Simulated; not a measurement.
# [WO4]2-: trial inputs and their diagnosis

2 inputs were typed for [WO4]2-. Each is run as it stands; the log then has to tell whether the result can be used.

Computed with an electronic-structure code, Gaussian basis. Level: the settings change from run to run.

## (1) The relaxed structure

The geometry comes from an earlier relaxation with PBE-D4/def2-SVPD; it is a stationary point. W takes a core potential in def2 sets; no spin-orbit term is included.

5 atoms, charge -2, spin multiplicity 1.

Atoms are counted from 1 here; the program's logs count them from 0.

Bond lengths: W1–O2 1.818 Å, W1–O3 1.818 Å, W1–O4 1.818 Å, W1–O5 1.818 Å. Angles: O2–W1–O3 109.5°, O2–W1–O4 109.5°, O2–W1–O5 109.4°, O3–W1–O4 109.5°, O3–W1–O5 109.4°, O4–W1–O5 109.5°.

## (2) Attempt 1

The input, in.yaml:

```yaml
crystal:
  periodic: [false, false, false]
  atoms:
    - {symbol: W, position_ang: [0.000034, 0.000466, -0.000094]}
    - {symbol: O, position_ang: [0.010970, -0.019125, 1.817609]}
    - {symbol: O, position_ang: [1.710149, 0.010401, -0.616336]}
    - {symbol: O, position_ang: [-0.864990, 1.488323, -0.585351]}
    - {symbol: O, position_ang: [-0.856163, -1.480065, -0.615837]}
basis:
  gaussian: {orbitals: def2-mTZVPP}
total_charge: -2
magnetization: {spin_polarized: true, initial_magnetization: 6}
hamiltonian: {xc: {name: B97}}
accuracy: high
scf: {omitted_lower_state_checks: [starts]}
```

Run with:

```sh
$ dft run in.yaml --threads 4 --pin off --events-out ev --progress --plain --max-ram 3916MiB
```

The program printed:

```text
Functional definition: B97
  name "B97"
  cite "Becke, J. Chem. Phys. 107, 8554 (1997) doi:10.1063/1.475007"
  parameter cx = 0.1943
  parameter cx0 = 0.8094
  parameter cx1 = 0.5073
  parameter cx2 = 0.7481
  parameter css0 = 0.1737
  parameter css1 = 2.3487
  parameter css2 = -2.4868
  parameter cos0 = 0.9454
  parameter cos1 = 0.7471
  parameter cos2 = -4.5961
  exchange = spin_sum(e_x_unif_s*poly(b97_u_x, cx0, cx1, cx2)) + cx*exact_x
  correlation = spin_sum(e_c_pw_same_spin*poly(b97_u_same, css0, css1, css2))
      + integral(e_c_pw_opposite_spin*poly(b97_u_opposite, cos0, cos1, cos2))
these checks for a lower state are left out or cut short: starts
2502 factors; integrals over basis functions are off by at most 3.3e-9 eV
mean field evaluation 1: about -9988.8110 eV, gradient 4.1e1 eV
mean field evaluation 2: about -9919.9692 eV, gradient 1.5e2 eV
mean field evaluation 4: about -9999.7216 eV, gradient 2.6e1 eV
mean field evaluation 8: about -10002.5690 eV, gradient 2.3e0 eV
mean field evaluation 16: about -10002.7344 eV, gradient 3.2e-2 eV
mean field evaluation 32: about -10002.8895 eV, gradient 1.1e-2 eV
mean field -10002.88951950 eV, -367.5994096396 hartree, gradient 3.7e-8 eV, S^2 12.041087; 0 other end points of the search recorded, 0 dependent functions left out
reference -10002.88952376 eV, -367.5994097962 hartree; 27, 21 occupied and 105, 111 virtual orbitals, 2502 factors
Total energy: -10002.88952376 eV, -367.5994097962 hartree
Checks for a lower state left out: starts
```

Wall time 56 s (4 threads of Arm Neoverse V1, shared host); peak memory 1.4 GiB.

**Diagnosis.** It ended without an error, which proves nothing about the input. The spin is set far too high for this molecule. It asks for 6 unpaired electrons; the ground state has 0. Its energy belongs to an excited spin state, not the ground state. To mend it, set initial_magnetization back to that of the ground state.

## (3) Attempt 2

The input, in.yaml:

```yaml
crystal:
  periodic: [false, false, false]
  atoms:
    - {symbol: W, position_ang: [0.000034, 0.000466, -0.000094]}
    - {symbol: O, position_ang: [0.010970, -0.019125, 1.817609]}
    - {symbol: O, position_ang: [1.710149, 0.010401, -0.616336]}
    - {symbol: O, position_ang: [-0.864990, 1.488323, -0.585351]}
    - {symbol: O, position_ang: [-0.856163, -1.480065, -0.615837]}
basis:
  gaussian: {orbitals: def2-mTZVPP}
total_charge: -4
hamiltonian: {xc: {name: HSE06}}
scf: {omitted_lower_state_checks: [starts]}
output: {forces: true}
```

Launched as before.

The program printed, shortened:

```text
Functional definition: HSE06
  name "HSE06"
  cite "Heyd, Scuseria & Ernzerhof, J. Chem. Phys. 118, 8207 (2003) doi:10.1063/1.1564060"
  cite "Krukau, Vydrov, Izmaylov & Scuseria, J. Chem. Phys. 125, 224106 (2006) doi:10.1063/1.2404663"
  cite "Heyd & Scuseria, J. Chem. Phys. 120, 7274 (2004) doi:10.1063/1.1668634"
  cite "Ernzerhof & Perdew, J. Chem. Phys. 109, 3313 (1998) doi:10.1063/1.476928"
  cite "Perdew, Burke & Ernzerhof, Phys. Rev. Lett. 77, 3865 (1996) doi:10.1103/PhysRevLett.77.3865"
  parent pbe
[...]
  # The whole range is PBE's own exchange, as in plane waves. The composition of these papers is wPBEh.
[...]
997 factors; their error is unknown
102 factors; integrals over basis functions are off by at most 2.5e-7 eV
[...]
a density is far from that of the atoms, so the factors are made again for it
1325 factors; integrals over basis functions are off by at most 8.8e-5 eV
102 factors; integrals over basis functions are off by at most 2.2e-7 eV
mean field -9986.90439652 eV, -367.0119672052 hartree, gradient 1.5e-5 eV, S^2 0.000000; 0 other end points of the search recorded, 0 dependent functions left out
[...]
reference -9986.90442805 eV, -367.0119683640 hartree; 25, 25 occupied and 107, 107 virtual orbitals, 1325 factors
Total energy: -9986.90442805 eV, -367.0119683640 hartree
Atom 0 at     0.000034     0.000466    -0.000094 Å, force    -0.000589    -0.006440     0.002826 eV/Å
Atom 1 at     0.010970    -0.019125     1.817609 Å, force    -0.005899     0.013260    -1.043932 eV/Å
Atom 2 at     1.710149     0.010401    -0.616336 Å, force    -0.980816    -0.002970     0.353315 eV/Å
Atom 3 at    -0.864990     1.488323    -0.585351 Å, force     0.497664    -0.853340     0.335746 eV/Å
Atom 4 at    -0.856163    -1.480065    -0.615837 Å, force     0.489641     0.849490     0.352045 eV/Å
Dipole moment:    -0.000053    -0.000792     0.000089 e Å
Checks for a lower state left out: starts
```

It took 3.8 s on 4 threads of Arm Neoverse V1, shared host.

**Diagnosis.** It ended without an error, which proves nothing about the input. The charge is far from anything that the molecule holds. It asks for charge -4; the species has -2. Its energy belongs to another ion. Cure: type the charge that the molecule really has.

## (4) How the tries ended

```csv
attempt,level,ended,cause,time
1,B97/def2-mTZVPP,converged,the spin is set far too high for this molecule,56 s
2,HSE06/def2-mTZVPP,converged,the charge is far from anything that the molecule holds,3.8 s
```

In words: 2 converged. The dangerous case is the input that converges on a wrong geometry, charge, spin, basis or grid: often only a look at the input shows it.

A small anion of this charge may not be bound in the gas phase; the finite basis can hold electrons that would leave.
